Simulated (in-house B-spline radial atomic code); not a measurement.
# Th³¹⁺: excited configurations

How much energy does it take to promote electrons of Th³¹⁺ to other shells? Each configuration is solved by itself and compared with the reference.

The numbers are computed with in-house B-spline radial atomic code version 1 (Dirac-Hartree-Fock, average of configuration, Fermi nucleus, basis-set limit), except any that are marked as measured or tabulated.

### 1 The atom as given

* element: thorium (Z = 90)
* charge: +31
* electrons: 59
* configuration: [Kr] 4d10 4f13
* Hamiltonian: Dirac-Coulomb
* nucleus: Fermi, rms radius 5.785 fm

Outer shells as boxes (Hund's rule):

[Kr] 4d10 4f13
```
[Kr] core
4d [↑↓][↑↓][↑↓][↑↓][↑↓]
4f [↑↓][↑↓][↑↓][↑↓][↑↓][↑↓][↑ ]
```

The boxes only draw the lowest term's filling; these runs average over all states of the configuration.

Settings of the run:

```ini
Z = 90
electrons = 59.0
configuration = [Kr] 4d10 4f13
hamiltonian = dirac
method = hf
spin_polarised = False
nucleus = fermi
rms_radius = 5.7848
mass_number = 232
atomic_mass = 232.038053606
speed_of_light = 137.035999084
```

From the earlier run of the reference: total energy -26060.964120 hartree. Levels, eight at most:

| orbital | occupation | energy (eV) | <r> (bohr) |
| --- | --- | --- | --- |
| 3d5/2 | 6 | -4288.98 | 0.1440 |
| 4s1/2 | 2 | -2227.28 | 0.3281 |
| 4p1/2 | 2 | -2069.02 | 0.3263 |
| 4p3/2 | 4 | -1854.08 | 0.3581 |
| 4d3/2 | 4 | -1599.58 | 0.3533 |
| 4d5/2 | 6 | -1558.71 | 0.3630 |
| 4f5/2 | 5.57143 | -1228.40 | 0.3464 |
| 4f7/2 | 7.42857 | -1217.78 | 0.3509 |

### 2 Configuration [Kr] 4d9 4f14

The settings differ from step 1 so:

```diff
@@ -2,3 +2,3 @@
 electrons = 59.0
-configuration = [Kr] 4d10 4f13
+configuration = [Kr] 4d9 4f14
 hamiltonian = dirac
```

The program writes no log. Results of the run, from its result record (rounded, main fields):

```text
{
  "status": "converged",
  "scf [iteration, energy, orbital gradient]": [
    [1, -25865.3267871, 5.57],
    [2, -26018.3346035, 2.43],
    [3, -26044.8517211, 0.742],
    [4, -26047.6151596, 0.236],
    [5, -26047.8487299, 0.0898],
    [6, -26047.8969135, 0.00437],
    [7, -26047.8969843, 0.000174],
    [8, -26047.8969844, 5.54e-06],
    [9, -26047.8969844, 3.35e-07]
  ],
  "energy [hartree]": {"total": -26047.8969844, "kinetic": 31543.5854454, "nuclear": -64834.2777521, "coulomb": 7655.04578475, "exact_exchange": -412.250462417},
  "breit [hartree]": {"gaunt": 38.3212, "retardation": -4.02721, "frequency_dependence": -0.8943354},
  "qed [hartree]": {"self_energy": 30.74621, "uehling": -7.416842, "wichmann_kroll": 0.3849826},
  "recoil [hartree]": 0.03569596,
  "total_with_corrections [hartree]": -25990.7472896,
  "orbitals [hartree, bohr; first row names the columns]": [
    ["name", "occ", "eps", "<r>"],
    ["1s1/2", 2.0, -4093.5576, 0.014103],
    ["2s1/2", 2.0, -792.89231, 0.058417],
    ["2p1/2", 2.0, -764.41201, 0.047499],
    ["2p3/2", 4.0, -637.94473, 0.057401],
    ["3s1/2", 2.0, -226.23761, 0.15165],
    ["3p1/2", 2.0, -213.36963, 0.14275],
    ["3p3/2", 4.0, -183.97215, 0.16043],
    ["3d3/2", 4.0, -163.6176, 0.13883],
    ["3d5/2", 6.0, -157.61577, 0.14411],
    ["4s1/2", 2.0, -81.769379, 0.32815],
    ["4p1/2", 2.0, -75.933462, 0.3264],
    ["4p3/2", 4.0, -68.044869, 0.35827],
    ["4d3/2", 3.6, -58.795425, 0.35326],
    ["4d5/2", 5.4, -57.297289, 0.36292],
    ["4f5/2", 6.0, -45.056254, 0.3467],
    ["4f7/2", 8.0, -44.667407, 0.35125]
  ],
  "sum_r [bohr^k]": {"-1": 720.5044, "1": 13.9841, "2": 4.857148},
  "energy_minus_base [hartree]": 13.0671358,
  "energy_minus_base_with_corrections [hartree]": 13.0262174
}
```

Wall time 0.74 s (1 thread, shared host).

energy_minus_base is the energy less that of the reference run.

### 3 Run with [Kr] 4d9 4f13 7d1

The settings differ from step 2 so:

```diff
@@ -2,3 +2,3 @@
 electrons = 59.0
-configuration = [Kr] 4d9 4f14
+configuration = [Kr] 4d9 4f13 7d1
 hamiltonian = dirac
```

Result record:

```text
{
  "status": "converged",
  "scf [iteration, energy, orbital gradient]": [
    [1, -25834.1553824, 5.62],
    [2, -25989.821667, 2.4],
    [3, -26013.8035131, 0.74],
    [4, -26016.4232073, 0.232],
    [5, -26016.6634975, 0.0899],
    [6, -26016.7080237, 0.0042],
    [7, -26016.7080886, 0.00015],
    [8, -26016.7080886, 4.48e-06],
    [9, -26016.7080886, 2.41e-07]
  ],
  "energy [hartree]": {"total": -26016.7080886, "kinetic": 31513.9290934, "nuclear": -64677.2855981, "coulomb": 7554.4893413, "exact_exchange": -407.840925258},
  "breit [hartree]": {"gaunt": 38.31495, "retardation": -4.026964, "frequency_dependence": -0.8948467},
  "qed [hartree]": {"self_energy": 30.7499, "uehling": -7.417393, "wichmann_kroll": 0.3850114},
  "recoil [hartree]": 0.0357079,
  "total_with_corrections [hartree]": -25959.5617207,
  "orbitals [hartree, bohr; first row names the columns]": [
    ["name", "occ", "eps", "<r>"],
    ["1s1/2", 2.0, -4095.3166, 0.014103],
    ["2s1/2", 2.0, -794.70651, 0.05842],
    ["2p1/2", 2.0, -766.21297, 0.047501],
    ["2p3/2", 4.0, -639.75879, 0.057404],
    ["3s1/2", 2.0, -228.09192, 0.15162],
    ["3p1/2", 2.0, -215.22142, 0.14273],
    ["3p3/2", 4.0, -185.81324, 0.16037],
    ["3d3/2", 4.0, -165.4599, 0.13878],
    ["3d5/2", 6.0, -159.45776, 0.14405],
    ["4s1/2", 2.0, -83.320361, 0.3271],
    ["4p1/2", 2.0, -77.478022, 0.3252],
    ["4p3/2", 4.0, -69.514546, 0.35667],
    ["4d3/2", 3.6, -60.255025, 0.35117],
    ["4d5/2", 5.4, -58.736903, 0.36066],
    ["4f5/2", 5.5714, -46.598928, 0.34309],
    ["4f7/2", 7.4286, -46.20224, 0.3475],
    ["7d3/2", 0.4, -13.576435, 1.6874],
    ["7d5/2", 0.6, -13.440546, 1.7052]
  ],
  "sum_r [bohr^k]": {"-1": 718.76, "1": 15.25339, "2": 7.877845},
  "energy_minus_base [hartree]": 44.2560315,
  "energy_minus_base_with_corrections [hartree]": 44.2117862
}
```

Run time: 1 s. Hardware: 1 thread, shared host.

### 4 [Kr] 4d9 4f13 5s1

The settings differ from step 3 so:

```diff
@@ -2,3 +2,3 @@
 electrons = 59.0
-configuration = [Kr] 4d9 4f13 7d1
+configuration = [Kr] 4d9 4f13 5s1
 hamiltonian = dirac
```

Result record:

```text
{
  "status": "converged",
  "scf [iteration, energy, orbital gradient]": [
    [1, -25862.2524916, 6.34],
    [2, -26015.0075695, 2.64],
    [3, -26039.4826252, 0.812],
    [4, -26042.1148772, 0.241],
    [5, -26042.3509567, 0.0997],
    [6, -26042.3958864, 0.00452],
    [7, -26042.3959504, 0.000138],
    [8, -26042.3959505, 3.88e-06],
    [9, -26042.3959505, 2.27e-07]
  ],
  "energy [hartree]": {"total": -26042.3959505, "kinetic": 31548.6007825, "nuclear": -64792.1676324, "coulomb": 7609.61984637, "exact_exchange": -408.448946965},
  "breit [hartree]": {"gaunt": 38.34979, "retardation": -4.030788, "frequency_dependence": -0.8940505},
  "qed [hartree]": {"self_energy": 30.78882, "uehling": -7.426859, "wichmann_kroll": 0.3854763},
  "recoil [hartree]": 0.03574984,
  "total_with_corrections [hartree]": -25985.1878123,
  "orbitals [hartree, bohr; first row names the columns]": [
    ["name", "occ", "eps", "<r>"],
    ["1s1/2", 2.0, -4094.1971, 0.014104],
    ["2s1/2", 2.0, -793.68717, 0.05842],
    ["2p1/2", 2.0, -765.16328, 0.047503],
    ["2p3/2", 4.0, -638.72291, 0.057407],
    ["3s1/2", 2.0, -227.14135, 0.15162],
    ["3p1/2", 2.0, -214.24653, 0.14274],
    ["3p3/2", 4.0, -184.84614, 0.1604],
    ["3d3/2", 4.0, -164.47833, 0.1388],
    ["3d5/2", 6.0, -158.47868, 0.14408],
    ["4s1/2", 2.0, -82.465029, 0.32721],
    ["4p1/2", 2.0, -76.587447, 0.32548],
    ["4p3/2", 4.0, -68.641055, 0.35719],
    ["4d3/2", 3.6, -59.369564, 0.35178],
    ["4d5/2", 5.4, -57.856831, 0.36135],
    ["4f5/2", 5.5714, -45.707696, 0.34402],
    ["4f7/2", 7.4286, -45.313106, 0.34847],
    ["5s1/2", 1.0, -39.197372, 0.6258]
  ],
  "sum_r [bohr^k]": {"-1": 720.0367, "1": 14.20266, "2": 5.104019},
  "energy_minus_base [hartree]": 18.5681697,
  "energy_minus_base_with_corrections [hartree]": 18.5856947
}
```

Wall time 0.86 s (1 thread, shared host).

### 5 [Kr] 4d10 4f12 7s1

The settings differ from step 4 so:

```diff
@@ -2,3 +2,3 @@
 electrons = 59.0
-configuration = [Kr] 4d9 4f13 5s1
+configuration = [Kr] 4d10 4f12 7s1
 hamiltonian = dirac
```

Result record:

```text
{
  "status": "converged",
  "scf [iteration, energy, orbital gradient]": [
    [1, -25854.0724547, 5.67],
    [2, -26007.3123773, 2.25],
    [3, -26029.4647192, 0.709],
    [4, -26031.940888, 0.229],
    [5, -26032.1785414, 0.0855],
    [6, -26032.2197621, 0.00321],
    [7, -26032.2197953, 0.000122],
    [8, -26032.2197953, 4.11e-06],
    [9, -26032.2197953, 2.14e-07]
  ],
  "energy [hartree]": {"total": -26032.2197953, "kinetic": 31533.3462643, "nuclear": -64716.5603526, "coulomb": 7559.90359277, "exact_exchange": -408.909299813},
  "breit [hartree]": {"gaunt": 38.36836, "retardation": -4.034853, "frequency_dependence": -0.8948925},
  "qed [hartree]": {"self_energy": 30.76027, "uehling": -7.419486, "wichmann_kroll": 0.3851137},
  "recoil [hartree]": 0.0357294,
  "total_with_corrections [hartree]": -25975.0195555,
  "orbitals [hartree, bohr; first row names the columns]": [
    ["name", "occ", "eps", "<r>"],
    ["1s1/2", 2.0, -4094.9146, 0.014104],
    ["2s1/2", 2.0, -794.42551, 0.058427],
    ["2p1/2", 2.0, -765.89684, 0.047508],
    ["2p3/2", 4.0, -639.47583, 0.057415],
    ["3s1/2", 2.0, -228.05961, 0.15165],
    ["3p1/2", 2.0, -215.16639, 0.14276],
    ["3p3/2", 4.0, -185.77724, 0.16042],
    ["3d3/2", 4.0, -165.39348, 0.13867],
    ["3d5/2", 6.0, -159.40015, 0.14392],
    ["4s1/2", 2.0, -83.345294, 0.32698],
    ["4p1/2", 2.0, -77.517482, 0.32511],
    ["4p3/2", 4.0, -69.543461, 0.35652],
    ["4d3/2", 4.0, -60.177749, 0.35125],
    ["4d5/2", 6.0, -58.655899, 0.36076],
    ["4f5/2", 5.1429, -46.622454, 0.34275],
    ["4f7/2", 6.8571, -46.224288, 0.34716],
    ["7s1/2", 1.0, -16.027445, 1.5067]
  ],
  "sum_r [bohr^k]": {"-1": 719.1965, "1": 15.06819, "2": 7.177795},
  "energy_minus_base [hartree]": 28.7443248,
  "energy_minus_base_with_corrections [hartree]": 28.7539515
}
```

It took 0.88 s on 1 thread, shared host.

### 6 [Kr] 4d10 4f12 7g1

The settings differ from step 5 so:

```diff
@@ -2,3 +2,3 @@
 electrons = 59.0
-configuration = [Kr] 4d10 4f12 7s1
+configuration = [Kr] 4d10 4f12 7g1
 hamiltonian = dirac
```

Result record:

```text
{
  "status": "converged",
  "scf [iteration, energy, orbital gradient]": [
    [1, -25848.4381358, 5.6],
    [2, -26002.0961616, 2.17],
    [3, -26024.3085751, 0.684],
    [4, -26026.7947006, 0.229],
    [5, -26027.0332446, 0.0825],
    [6, -26027.0746694, 0.00335],
    [7, -26027.0747069, 0.000136],
    [8, -26027.074707, 4.56e-06],
    [9, -26027.074707, 2.3e-07]
  ],
  "energy [hartree]": {"total": -26027.074707, "kinetic": 31525.8449141, "nuclear": -64696.7717074, "coulomb": 7552.73927968, "exact_exchange": -408.8871934},
  "breit [hartree]": {"gaunt": 38.35811, "retardation": -4.033677, "frequency_dependence": -0.8950748},
  "qed [hartree]": {"self_energy": 30.75043, "uehling": -7.417111, "wichmann_kroll": 0.3849971},
  "recoil [hartree]": 0.03571405,
  "total_with_corrections [hartree]": -25969.8913168,
  "orbitals [hartree, bohr; first row names the columns]": [
    ["name", "occ", "eps", "<r>"],
    ["1s1/2", 2.0, -4095.0951, 0.014103],
    ["2s1/2", 2.0, -794.57764, 0.058426],
    ["2p1/2", 2.0, -766.05744, 0.047507],
    ["2p3/2", 4.0, -639.63192, 0.057414],
    ["3s1/2", 2.0, -228.18413, 0.15165],
    ["3p1/2", 2.0, -215.29745, 0.14276],
    ["3p3/2", 4.0, -185.90444, 0.16041],
    ["3d3/2", 4.0, -165.52641, 0.13866],
    ["3d5/2", 6.0, -159.53184, 0.14391],
    ["4s1/2", 2.0, -83.44435, 0.327],
    ["4p1/2", 2.0, -77.62266, 0.32509],
    ["4p3/2", 4.0, -69.647212, 0.35649],
    ["4d3/2", 4.0, -60.284273, 0.35122],
    ["4d5/2", 6.0, -58.761965, 0.36073],
    ["4f5/2", 5.1429, -46.731284, 0.34269],
    ["4f7/2", 6.8571, -46.332831, 0.34711],
    ["7g7/2", 0.44444, -10.885933, 1.8743],
    ["7g9/2", 0.55556, -10.879059, 1.8763]
  ],
  "sum_r [bohr^k]": {"-1": 718.9765, "1": 15.43559, "2": 8.660044},
  "energy_minus_base [hartree]": 33.8894131,
  "energy_minus_base_with_corrections [hartree]": 33.8821902
}
```

Run time: 1.1 s. Hardware: 1 thread, shared host.

### 7 The excitation energies

| net move | configuration | energy above the reference (eV) | with Breit, QED, recoil (eV) | largest <r> (bohr) |
| --- | --- | --- | --- | --- |
| 4d → 4f | [Kr] 4d9 4f14 | 355.57 | 354.46 | 0.363 |
| 4d → 5s | [Kr] 4d9 4f13 5s1 | 505.27 | 505.74 | 0.626 |
| 4f → 7s | [Kr] 4d10 4f12 7s1 | 782.17 | 782.43 | 1.51 |
| 4f → 7g | [Kr] 4d10 4f12 7g1 | 922.18 | 921.98 | 1.88 |
| 4d → 7d | [Kr] 4d9 4f13 7d1 | 1204.27 | 1203.06 | 1.71 |

Quantum defects of the promoted electron, δ = n − ζ/√(−2ε) with ζ = 32 and ε its orbital energy in hartree:

| promotion | δ |
| --- | --- |
| 4d → 5s | 1.386 |
| 4f → 7s | 1.348 |
| 4f → 7g | 0.141 |
| 4d → 7d | 0.840 |

**Reading.** The energies run from 355.57 eV (4d → 4f) to 1204.27 eV (4d → 7d). The defect is largest for 5s (1.39) and least for 7g (0.14): low angular momentum penetrates the core, high angular momentum stays outside it. Two partly filled shells share a symmetry and can mix in the average, which may lower the energy, for: 4d → 7d. These are averages over configurations, without correlation, not spectroscopic levels.
